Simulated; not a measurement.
# BC5: one candidate of a structure search, part 3 of 3

Aim: relax a trial structure of BC5 and see where it ends.

DFT PBE, scalar-relativistic, plane waves, PAW.

## (6) Full relaxation

The end of the coarse run is made exact in the group found at a tolerance of 0.06 Å and reduced to its primitive cell.

Input file input.yaml:

```yaml
crystal:
  lattice:
    - [2.6131172632, 0.0, 0.0]
    - [-1.3065586316, 2.263025933, 0.0]
    - [0.0, 0.0, 9.8384706437]
  atoms:
    - { symbol: B, position: [0.0, 0.0, 0.0] }
    - { symbol: C, position: [0.6666666667, 0.3333333333, 0.9296867054] }
    - { symbol: C, position: [0.0, 0.0, 0.5816488111] }
    - { symbol: C, position: [0.6666666667, 0.3333333333, 0.5] }
    - { symbol: C, position: [0.0, 0.0, 0.4183511889] }
    - { symbol: C, position: [0.6666666667, 0.3333333333, 0.0703132946] }
basis:
  ecutwfc: 420
kpoints:
  mp_grid: { grid: [18, 18, 4] }
hamiltonian:
  xc: pbe
scf:
  occupations: { method: gaussian, width: 0.1 }
output:
  forces: true
  stress: true
  eigenvalues: true
  write_density: true
  write_potential: true
  elf: true
  volumetric_format: npy
relax:
  adjacent_minimum: "off"
  f_tol: 0.01
  max_steps: 80
  cell: { stress_tol: 0.05 }
```

On the command line:

```console
dft run input.yaml --threads 1 --pin off --max-ram 2560MiB --backend cpu --events-out ev --progress --plain --runs-dir out
```

Standard output:

```text
Warning: RAYON_NUM_THREADS=1 ignored (pool sized by the plan → 1); use --threads N
Engine: dft, aarch64-unknown-linux-gnu
Pseudopotentials: kind: paw
Pseudopotential: B, paw, valence charge 3, recommended cutoff 420 eV (normal), B.paw
Pseudopotential: C, paw, valence charge 4, recommended cutoff 420 eV (normal), C.paw
Functional definition: PBE
  parameter kappa = 0.804
  parameter beta = 0.06672455060314922
  exchange = pbe_x(kappa = kappa, mu = beta*pi^2/3)
  correlation = pbe_c(beta = beta)
Crystal: 6 atoms, lattice volume = 58.180 Å³
Basis set: ecut = 420 eV, 1143 PW (Γ), exchange–correlation on 36×36×144 points (8 copies of the dense FFT grid, shifted against one another)
Bands: 18, of which v1, the nominal top of the filled ones, is band 12 counted from 1 (11 counted from 0)
Symmetry: 12 space group operations
Space group: P-6m2 (ITA 187), of the structure as read, at distance tolerance 3.9e-5 Å
k-points: 111 of 1296 (time reversal used)
Non-local potential: B, projectors of the file, l = 0: 2, l = 1: 2, l = 2: 1
Non-local potential: C, projectors of the file, l = 0: 2, l = 1: 2, l = 2: 1
PAW form: soft (Blöchl's): semilocal exchange-correlation on the pseudo side does not see the compensation charge
PAW one-centre angular grid: B, 110 points (default); XC on 64 Gauss nodes
PAW one-centre angular grid: C, 110 points (default); XC on 64 Gauss nodes
Initial density: superposition of atomic densities (neutral atoms: chi_scale 0, normalization atom), corrected by the library's trained network
Initial wavefunctions: pseudopotential atomic-orbital guess
Functional: x = pbe(κ = 0.804, μ = 0.2195149727645171), c = pbe(β = 0.06672455060314922)
SCF iter   1: F=—  HF=-1397.903571 eV  |F-HF|=—  |Δ(HF+E_count)|=         —  Δρ=2.25e-2  dr2=3.78e-1  ethr=1.77e-3  ⟨swp⟩=6.1  Hψ=10976  notcnv=0
preconditioner: auto → LDOS  [metal: Δε(μ)=0.088 eV  Ē_g=12.829 eV  σ=0.100 eV  W_gap=0.46  n_scr=6 (ndim 8)  ℏωp=23.3 eV  f_vac=0.106  D(μ)=0.93/eV (n_scr^D=4)  β→1.0]
SCF iter   2: F=—  HF=-1397.844668 eV  |F-HF|=—  |Δ(HF+E_count)|=   5.89e-2  Δρ=1.23e-2  dr2=1.31e-1  ethr=1.64e-3  ⟨swp⟩=2.9  Hψ=4459  notcnv=0  defer=153
SCF iter   3: F=—  HF=-1397.802647 eV  |F-HF|=—  |Δ(HF+E_count)|=   4.20e-2  Δρ=2.31e-3  dr2=1.85e-3  ethr=5.69e-4  ⟨swp⟩=2.0  Hψ=3433  notcnv=0  defer=155
SCF iter   4: F=—  HF=-1397.802765 eV  |F-HF|=—  |Δ(HF+E_count)|=   1.18e-4  Δρ=9.25e-4  dr2=4.92e-4  ethr=8.03e-6  ⟨swp⟩=2.5  Hψ=3819  notcnv=0  defer=144
SCF iter   5: F=—  HF=-1397.802737 eV  |F-HF|=—  |Δ(HF+E_count)|=   2.82e-5  Δρ=3.98e-4  dr2=6.05e-5  ethr=2.14e-6  ⟨swp⟩=2.0  Hψ=2766  notcnv=0  defer=144
SCF iter   6: F=—  HF=-1397.802727 eV  |F-HF|=—  |Δ(HF+E_count)|=   9.97e-6  Δρ=1.35e-4  dr2=6.38e-6  ethr=2.63e-7  ⟨swp⟩=2.2  Hψ=2610  notcnv=0  defer=144
SCF iter   7: F=—  HF=-1397.802729 eV  |F-HF|=—  |Δ(HF+E_count)|=   1.73e-6  Δρ=3.62e-5  dr2=3.80e-7  ethr=2.77e-8  ⟨swp⟩=2.1  Hψ=2796  notcnv=0  defer=144
SCF iter   8: F=-1397.802729 eV  HF=-1397.802729 eV  |F-HF|=9.25e-9  |Δ(HF+E_count)|=   2.39e-7  Δρ=6.21e-6  dr2=9.60e-9  ethr=4.35e-10  ⟨swp⟩=15.6  Hψ=15673  notcnv=0
SCF 1 converged in 8 iterations: F = -1397.802729 eV  dr2 = 9.60e-9
relax step   1: F+E_penalty+E_count = -1397.80272904 eV  Δ(F+E_penalty+E_count) = +0.000e0 eV  max|allowed force component| = 4.237e-2 eV/Å  Δτ_max = 0.0000 Å  P = -0.119 GPa  Ω = 58.180 Å³  (8 SCF iters, dr2 threshold 1.00e-7 eV, accepted)
Crystal: 6 atoms, lattice volume = 58.331 Å³
Initial density: handed on by an earlier stage of this run
Initial wavefunctions: those handed on with the density
iter 1 solved again at ethr=4.75e-6 eV; its pass at ethr=3.10e-3 eV (dr2=1.09e-3 eV) is discarded
SCF iter   1: F=—  HF=-1397.802622 eV  |F-HF|=—  |Δ(HF+E_count)|=         —  Δρ=8.07e-4  dr2=1.08e-3  ethr=4.75e-6  ⟨swp⟩=2.3  Hψ=13244  notcnv=0
preconditioner: auto → LDOS  [metal: Δε(μ)=0.050 eV  Ē_g=12.843 eV  σ=0.100 eV  W_gap=0.28  n_scr=6 (ndim 8)  ℏωp=23.3 eV  f_vac=0.110  D(μ)=0.82/eV (n_scr^D=4)  β→1.0]
SCF iter   2: F=—  HF=-1397.802527 eV  |F-HF|=—  |Δ(HF+E_count)|=   9.56e-5  Δρ=2.57e-4  dr2=1.04e-4  ethr=4.69e-6  ⟨swp⟩=2.0  Hψ=2246  notcnv=0
SCF iter   3: F=—  HF=-1397.802498 eV  |F-HF|=—  |Δ(HF+E_count)|=   2.86e-5  Δρ=1.91e-4  dr2=3.88e-5  ethr=4.50e-7  ⟨swp⟩=2.0  Hψ=2902  notcnv=0
SCF iter   4: F=—  HF=-1397.802489 eV  |F-HF|=—  |Δ(HF+E_count)|=   8.94e-6  Δρ=4.65e-5  dr2=2.97e-6  ethr=1.69e-7  ⟨swp⟩=1.8  Hψ=2321  notcnv=0
SCF iter   5: F=-1397.802488 eV  HF=-1397.802489 eV  |F-HF|=3.43e-8  |Δ(HF+E_count)|=   5.51e-7  Δρ=6.91e-6  dr2=4.40e-8  ethr=1.34e-9  ⟨swp⟩=8.9  Hψ=14662  notcnv=0
SCF 2 converged in 5 iterations: F = -1397.802488 eV  dr2 = 4.40e-8
relax step   2: F+E_penalty+E_count = -1397.80248847 eV  Δ(F+E_penalty+E_count) = +2.406e-4 eV  max|allowed force component| = 3.127e-2 eV/Å  Δτ_max = 0.0023 Å  P = -0.005 GPa  Ω = 58.331 Å³  energy of the carried Pulay correction = -5.214e-4 eV  (5 SCF iters, dr2 threshold 3.09e-7 eV, accepted)
Crystal: 6 atoms, lattice volume = 58.616 Å³
Basis set: ecut = 420 eV, 1167 PW (Γ), exchange–correlation on 36×36×144 points (8 copies of the dense FFT grid, shifted against one another)
iter 1 solved again at ethr=1.02e-5 eV; its pass at ethr=3.10e-3 eV (dr2=2.34e-3 eV) is discarded
SCF iter   1: F=—  HF=-1397.801959 eV  |F-HF|=—  |Δ(HF+E_count)|=         —  Δρ=1.19e-3  dr2=2.31e-3  ethr=1.02e-5  ⟨swp⟩=2.2  Hψ=13568  notcnv=0
preconditioner: auto → LDOS  [metal: Δε(μ)=0.051 eV  Ē_g=12.839 eV  σ=0.100 eV  W_gap=0.28  n_scr=6 (ndim 8)  ℏωp=23.3 eV  f_vac=0.115  D(μ)=0.77/eV (n_scr^D=4)  β→1.0]
SCF iter   2: F=—  HF=-1397.801779 eV  |F-HF|=—  |Δ(HF+E_count)|=   1.81e-4  Δρ=4.57e-4  dr2=6.75e-4  ethr=1.01e-5  ⟨swp⟩=2.0  Hψ=2423  notcnv=0
SCF iter   3: F=—  HF=-1397.801691 eV  |F-HF|=—  |Δ(HF+E_count)|=   8.79e-5  Δρ=2.09e-4  dr2=7.94e-5  ethr=2.93e-6  ⟨swp⟩=2.0  Hψ=2512  notcnv=0
SCF iter   4: F=—  HF=-1397.801666 eV  |F-HF|=—  |Δ(HF+E_count)|=   2.46e-5  Δρ=3.66e-5  dr2=3.27e-6  ethr=3.45e-7  ⟨swp⟩=1.9  Hψ=2464  notcnv=0
SCF iter   5: F=-1397.801666 eV  HF=-1397.801666 eV  |F-HF|=9.72e-9  |Δ(HF+E_count)|=   3.53e-7  Δρ=7.94e-6  dr2=3.21e-8  ethr=6.08e-10  ⟨swp⟩=9.2  Hψ=14694  notcnv=0
SCF 3 converged in 5 iterations: F = -1397.801666 eV  dr2 = 3.21e-8
relax step   3: F+E_penalty+E_count = -1397.80166567 eV  Δ(F+E_penalty+E_count) = +8.228e-4 eV  max|allowed force component| = 6.465e-3 eV/Å  Δτ_max = 0.0039 Å  P = +0.052 GPa  Ω = 58.616 Å³  energy of the carried Pulay correction = -1.507e-3 eV  (5 SCF iters, dr2 threshold 1.40e-7 eV, accepted)
[... 10 lines left out ...]
relax step   4: F+E_penalty+E_count = -1397.80155470 eV  Δ(F+E_penalty+E_count) = +1.110e-4 eV  max|allowed force component| = 6.095e-4 eV/Å  Δτ_max = 0.0003 Å  P = +0.008 GPa  Ω = 58.650 Å³  energy of the carried Pulay correction = -1.622e-3 eV  (6 SCF iters, accepted)
[... 11 lines left out ...]
relax step   5: F+E_penalty+E_count = -1397.80336596 eV  Δ(F+E_penalty+E_count) = -1.811e-3 eV  max|allowed force component| = 1.091e-3 eV/Å  Δτ_max = 0.0000 Å  P = +0.051 GPa  Ω = 58.650 Å³  stress off target by 1.06e-1 GPa  SCF on the basis re-selected at this cell (its energy is not comparable with the rows above)  (6 SCF iters)
[... 11 lines left out ...]
relax step   6: F+E_penalty+E_count = -1397.80226072 eV  Δ(F+E_penalty+E_count) = +1.105e-3 eV  max|allowed force component| = 6.513e-3 eV/Å  Δτ_max = 0.0044 Å  P = +0.028 GPa  Ω = 58.997 Å³  energy of the carried Pulay correction = -1.238e-3 eV  (6 SCF iters, dr2 threshold 2.83e-8 eV, accepted)
[... 12 lines left out ...]
relax step   7: F+E_penalty+E_count = -1397.80181777 eV  Δ(F+E_penalty+E_count) = +4.430e-4 eV  max|allowed force component| = 3.026e-3 eV/Å  Δτ_max = 0.0018 Å  P = -0.000 GPa  Ω = 59.122 Å³  energy of the carried Pulay correction = -1.693e-3 eV  (7 SCF iters, accepted)
iter 1 solved again at ethr=8.11e-7 eV; its pass at ethr=3.10e-3 eV (dr2=1.86e-4 eV) is discarded
SCF iter   1: F=—  HF=-1397.803571 eV  |F-HF|=—  |Δ(HF+E_count)|=         —  Δρ=6.06e-5  dr2=2.80e-7  ethr=8.11e-7  ⟨swp⟩=3.1  Hψ=16666  notcnv=0
eigensolver tolerance schedule: the retry pair's looser diagonalisation over-reported the residual by 664.97 of it (diagonalisation noise at 0.21 of the residual, at the tolerance the schedule requests for it); recorded, not acted on — ethr = c·dr2/N_el stays at c = 1.0e-1
preconditioner: auto → LDOS  [metal: Δε(μ)=0.052 eV  Ē_g=12.842 eV  σ=0.100 eV  W_gap=0.28  n_scr=6 (ndim 8)  ℏωp=23.2 eV  f_vac=0.126  D(μ)=0.88/eV (n_scr^D=4)  β→1.0]
SCF iter   2: F=—  HF=-1397.803565 eV  |F-HF|=—  |Δ(HF+E_count)|=   5.91e-6  Δρ=6.53e-6  dr2=2.23e-8  ethr=1.22e-9  ⟨swp⟩=3.1  Hψ=3874  notcnv=0
SCF iter   3: F=—  HF=-1397.803565 eV  |F-HF|=—  |Δ(HF+E_count)|=   1.53e-9  Δρ=5.10e-6  dr2=2.02e-8  ethr=9.71e-11  ⟨swp⟩=2.0  Hψ=3269  notcnv=0
SCF iter   4: F=—  HF=-1397.803565 eV  |F-HF|=—  |Δ(HF+E_count)|=   5.09e-9  Δρ=1.75e-6  dr2=2.19e-9  ethr=8.76e-11  ⟨swp⟩=1.9  Hψ=2369  notcnv=0
SCF iter   5: F=—  HF=-1397.803565 eV  |F-HF|=—  |Δ(HF+E_count)|=  5.83e-10  Δρ=4.63e-7  dr2=1.40e-10  ethr=9.54e-12  ⟨swp⟩=2.5  Hψ=3239  notcnv=0
SCF iter   6: F=-1397.803565 eV  HF=-1397.803565 eV  |F-HF|=2.50e-12  |Δ(HF+E_count)|=  3.64e-11  Δρ=6.40e-8  dr2=2.37e-12  ethr=1.00e-12  ⟨swp⟩=7.7  Hψ=9932  notcnv=0
SCF 8 converged in 6 iterations: F = -1397.803565 eV  dr2 = 2.37e-12
relax step   8: F+E_penalty+E_count = -1397.80356513 eV  Δ(F+E_penalty+E_count) = -1.747e-3 eV  max|allowed force component| = 2.931e-3 eV/Å  Δτ_max = 0.0000 Å  P = +0.019 GPa  Ω = 59.122 Å³  stress off target by 3.77e-2 GPa  SCF on the basis re-selected at this cell (its energy is not comparable with the rows above)  (6 SCF iters)
basis re-selected at this cell: Δ(F+E_penalty+E_count) = -1.747e-3 eV, ΔP = +0.019 GPa vs the last step (what re-selecting the basis moved, of the pressure what is left beyond the Pulay correction that the steps carried, after the strain that the cell walked since its last selection, with what the two solves' SCF thresholds leave and, on support functions, any second-order correction that the steps lacked; it is no measure of the basis error at this ecutwfc). This SCF's stress stands 3.77e-2 GPa from its target on what of the cell is left free (relax.cell.stress_tol is 5.00e-2 GPa) and its largest allowed force component is 2.93e-3 eV/Å (relax.f_tol is 1.00e-2 eV/Å): within both
SCF converged after 6 iterations
Free energy (F): -1397.803565 eV
Harris-Foulkes:  -1397.803565 eV  (|F-HF|=2.50e-12)
Internal energy: -1397.799184 eV  (E = F + TS)
E sigma→0 (E₀):  -1397.801375 eV
Entropy (-TS):   -0.004381 eV (-0.730 meV/atom)
Fermi energy:    5.014436 eV
--- Per-component energies (eV) ---
  E_band       = -71.717268
  E_kinetic    = 480.928026
  E_local      = -1083.835282  (includes V_loc(G=0)·N_el)
  E_nonlocal   = 148.069489
  E_hartree    = 372.317735
  E_xc         = -268.553668
  E_vxc        = -330.602948  (∫ρ·V_xc dr)
  E_paw        = -570.742908  (= ΣΔE_a)
  E_vpaw       = -30.912017  (= ΣTr[D̂ρ^β])
  E_aug_tail   = 0.000023  (compensation charges beyond the density's cutoff)
  E_ewald      = -475.982598
  E_smearing   = -0.004381  (= −TS)
  E_closure    = 0.000000  (closes the sum)
  Σ components = -1397.803565   (vs F -1397.803565, Δ=0.00e0)
--- Forces (eV/Å), atoms counted from 1 ---
  atom   1  B      0.00000000     0.00000000     0.00000000
  atom   2  C     -0.00000000    -0.00000000     0.00293102
  atom   3  C      0.00000000     0.00000000    -0.00049990
  atom   4  C      0.00000000    -0.00000000    -0.00000000
  atom   5  C     -0.00000000     0.00000000     0.00049990
  atom   6  C     -0.00000000    -0.00000000    -0.00293102
  max |Σ_I F_I| component: 1.26e-15 eV/Å
--- Stress (GPa, compression-positive) ---
        0.009659       0.000000      -0.000000
        0.000000       0.009659       0.000000
       -0.000000       0.000000       0.037728
  P = ⅓ Tr σ = 0.0190 GPa (0.190 kbar)
--- Band table (eV; the first three rows and the last of 111) ---
  k-point 0: bands = ["-17.0826", "-14.7980", "-6.9893", "-4.4886", "0.4437", "0.7647", "0.7647", "1.7506", "2.5833", "2.5833", "6.8903", "7.5176", "8.9906", "8.9906", "9.0141", "9.0141", "11.4765", "11.4765"]
  k-point 1: bands = ["-17.0826", "-14.7980", "-6.9880", "-4.4942", "0.5253", "0.7648", "0.7648", "1.6389", "2.5834", "2.5834", "6.9939", "7.5092", "8.9912", "8.9912", "9.0148", "9.0148", "11.4769", "11.4769"]
  k-point 2: bands = ["-17.0826", "-14.7980", "-6.9867", "-4.4998", "0.6246", "0.7645", "0.7645", "1.5103", "2.5832", "2.5832", "7.1047", "7.4959", "8.9911", "8.9911", "9.0147", "9.0147", "11.3286", "11.4768"]
  k-point 110: bands = ["-12.0026", "-11.3217", "-9.1501", "-6.0630", "-4.5243", "-4.4278", "-1.3155", "-0.3192", "1.6459", "2.1420", "3.6979", "3.9197", "5.0301", "5.9440", "12.1117", "12.4014", "13.1577", "13.4498"]
--- Relaxed structure (6 steps of the walk, 6 accepted, 2 SCFs on fresh bases) ---
  F+E_penalty+E_count = -1397.80356513 eV   max|allowed force component| = 2.931e-3 eV/Å   (the final SCF, on the basis selected at the relaxed cell)
  cell:  # Å, volume = 59.1221 Å³
    - [2.61109855650278, -1.8356306978339022e-32, -8.213547784822339e-19]
    - [-1.30554927825139, 2.261277681716285, 4.106773892411179e-19]
    - [-3.0924271902985267e-18, 6.520008196630128e-33, 10.013195786726786]
  atoms:
    - { symbol: B, position: [-2.7755575615628454e-17, 8.878069352576292e-31, 2.7550068800109976e-21] }
    - { symbol: C, position: [0.6666666666666666, 0.33333333333333326, 0.9308880009997121] }
    - { symbol: C, position: [-2.767202642504127e-17, -8.841758230479866e-31, 0.5804495477203306] }
    - { symbol: C, position: [0.6666666666666666, 0.33333333333333326, 0.49999999999999994] }
    - { symbol: C, position: [-2.783912480621749e-17, -8.841758230479865e-31, 0.41955045227966925] }
    - { symbol: C, position: [0.6666666666666666, 0.33333333333333326, 0.06911199900028767] }
```

Run time: 90 s. Hardware: 1 thread of Arm Neoverse V2, shared host; peak memory 0.41 GiB.

Relaxation path:

| step | E - E(step 1) (eV/cell) | largest force component (eV/Å) | pressure (GPa) | volume (Å³) |
| --- | --- | --- | --- | --- |
| 1 | 0.0000 | 0.0424 | -0.12 | 58.18 |
| 2 | 0.0002 | 0.0313 | -0.01 | 58.33 |
| 3 | 0.0011 | 0.0065 | 0.05 | 58.62 |
| 4 | 0.0012 | 0.0006 | 0.01 | 58.65 |
| 5 | -0.0006 | 0.0011 | 0.05 | 58.65 |
| 6 | 0.0005 | 0.0065 | 0.03 | 59.00 |
| 7 | 0.0009 | 0.0030 | 0.00 | 59.12 |
| 8 | -0.0008 | 0.0029 | 0.02 | 59.12 |

Step 1 is the start. Steps 5, 8 each repeat the geometry before them on a plane-wave basis chosen anew, so the energy can jump there without any move.

|  | before | after | change |
| --- | --- | --- | --- |
| a (Å) | 2.613 | 2.611 | -0.1 % |
| b (Å) | 2.613 | 2.611 | -0.1 % |
| c (Å) | 9.838 | 10.013 | +1.8 % |
| volume (Å³/atom) | 9.70 | 9.85 | +1.6 % |
| shortest distance (Å) | 1.384 | 1.384 | 0.0 % |
| space group (0.01 Å) | P-6m2 | P-6m2 | same |

The run keeps the 12 symmetry operations of the start, so it could not have lowered the symmetry.

Density in a lattice plane of the grid's cell (edges 2.61 and 10.01 Å, at 0.000 of the third edge), which holds B and C.

Ten even steps from '0' (0.01 e/Å³) to '9' (1.93 e/Å³):
```
333333
112221
000000
000000
000000
000000
420002
972127
863236
643334
863236
972127
420002
000000
000000
000000
000000
112221
333333
133233
```
Columns run along the first of these edges and rows up along the second, over one cell in 6 and 20 even steps from the bottom left corner. Atoms in the plane (fractional): B at (1.00, 0.00), C at (1.00, 0.58), C at (1.00, 0.42).

ELF in the same plane.

Values, 12 rows by 6 columns:
```
0.46 0.56 0.68 0.66 0.68 0.56
0.05 0.10 0.39 0.64 0.39 0.10
0.04 0.02 0.01 0.01 0.01 0.02
0.98 0.93 0.46 0.05 0.46 0.93
0.11 0.59 0.61 0.28 0.61 0.59
0.71 0.58 0.53 0.45 0.53 0.58
0.11 0.59 0.61 0.28 0.61 0.59
0.98 0.93 0.46 0.05 0.46 0.93
0.04 0.02 0.01 0.01 0.01 0.02
0.05 0.10 0.39 0.64 0.39 0.10
0.46 0.56 0.68 0.66 0.68 0.56
0.02 0.26 0.57 0.46 0.57 0.26
```
Columns run along the first of these edges and rows up along the second, over one cell in 6 and 12 even steps from the bottom left corner. Atoms in the plane (fractional): B at (1.00, 0.00), C at (1.00, 0.58), C at (1.00, 0.42).

Both are smooth fields of the valence electrons: close to the nuclei they are not physical.

Maxima of ELF outside the ion cores: 0.98 beside C, off the lines to its neighbours, 0.9 Å from C; 0.83 on the C–B line, 0.9 Å from C; 0.82 on the C–C line, 0.9 Å from C.

## (7) The same system, input altered

Input file input.yaml:

```yaml
crystal:
  lattice:
    - [1.82776899, 0.0, 0.0]
    - [-0.91388449, 1.58289438, 0.0]
    - [0.0, 0.0, 7.00923705]
  atoms:
    - { symbol: B, position: [0.0, 0.0, 0.0] }
    - { symbol: C, position: [0.6666666667, 0.3333333333, 0.930888001] }
    - { symbol: C, position: [0.0, 0.0, 0.5804495477] }
    - { symbol: C, position: [0.6666666667, 0.3333333333, 0.5] }
    - { symbol: C, position: [0.0, 0.0, 0.4195504523] }
    - { symbol: C, position: [0.6666666667, 0.3333333333, 0.069111999] }
basis:
  ecutwfc: 420
kpoints:
  mp_grid: { grid: [18, 18, 4] }
hamiltonian:
  xc: pbe
scf:
  occupations: { method: gaussian, width: 0.1 }
  max_iter: 100
output:
  forces: true
  eigenvalues: true
  stress: true
```

On the command line:

```console
dft run input.yaml --threads 1 --pin off --max-ram 2560MiB --backend cpu --events-out ev --progress --plain --runs-dir out
```

Standard output, shortened:

```text
Warning: RAYON_NUM_THREADS=1 ignored (pool sized by the plan → 1); use --threads N
[...]
Pseudopotentials: kind: paw
Pseudopotential: B, paw, valence charge 3, recommended cutoff 420 eV (normal), B.paw
Pseudopotential: C, paw, valence charge 4, recommended cutoff 420 eV (normal), C.paw
Functional definition: PBE
[...]
Crystal: 6 atoms, lattice volume = 20.279 Å³
[...]
  atom   6  C      0.00000000     0.00000000    73.27365576
[...]
--- Stress (GPa, compression-positive) ---
     1287.849529      -0.000000       0.000000
        0.000000    1287.849529       0.000000
        0.000000       0.000000     976.565296
  P = ⅓ Tr σ = 1184.0881 GPa (11840.881 kbar)
--- Band table (eV; the first three rows and the last of 111) ---
  k-point 0: bands = ["-16.9951", "-10.1354", "-0.5237", "3.6315", "8.8619", "13.0418", "15.1841", "15.1841", "18.3470", "18.3470", "22.4950", "30.4632", "30.4632", "33.6865", "34.0638", "34.1374", "34.1374", "35.8943"]
[...]
```

Wall time 5.6 s (1 thread of Arm Neoverse V2, shared host); peak memory 0.3 GiB.

## (8) Checking the result

The program finished normally. It gives a pressure of 1184 GPa and a largest force of 73.3 eV/Å, far from the sound run.

The shortest distance in the input is 0.97 Å, between atoms 2 (C) and 6 (C).

Fix: restore the intended size.

| run | ending | energy change | pressure (GPa) | gap (eV) | force (eV/Å) | cycles | time |
| --- | --- | --- | --- | --- | --- | --- | --- |
| step 6 | converged | 0 | 0.0 | 0.00 | 0.00 | - | 90 s |
| altered | converged | +10.51 eV/atom | 1184.1 | 0.00 | 73.27 | 9 | 5.6 s |

Changing the structure moves the energy by +10.51 eV/atom, and the pressure goes from 0.0 to 1184.1 GPa and the largest force goes from 0.00 to 73.27 eV/Å.

## (9) What came out

The summary covers parts 1 to 3. Changes of volume or cell count from the first structure of part 1.

| quantity | value |
| --- | --- |
| symmetry at the end (tolerance 0.05 Å) | space group P-6m2 (No. 187) |
| conventional cell | a = 2.611 Å, b = 2.611 Å, c = 10.013 Å, α = 90.00°, β = 90.00°, γ = 120.00° |
| volume | 9.85 Å³/atom |
| energy over the elements | +2.14 eV/atom |
| gap on the mesh | none (metal) |

**Reading.** The space group P-6m2 (No. 187) is kept, and the volume per atom shrinks by 12.1 % from the first guess. The formation energy is positive, so the separate elements lie lower. No finished test with a distortion of lower symmetry is shown, so the end may be a saddle point. Layers here are held mostly by dispersion, which this level lacks, so their spacing and the stiffness across them are unreliable there. Other magnetic orders were not searched.
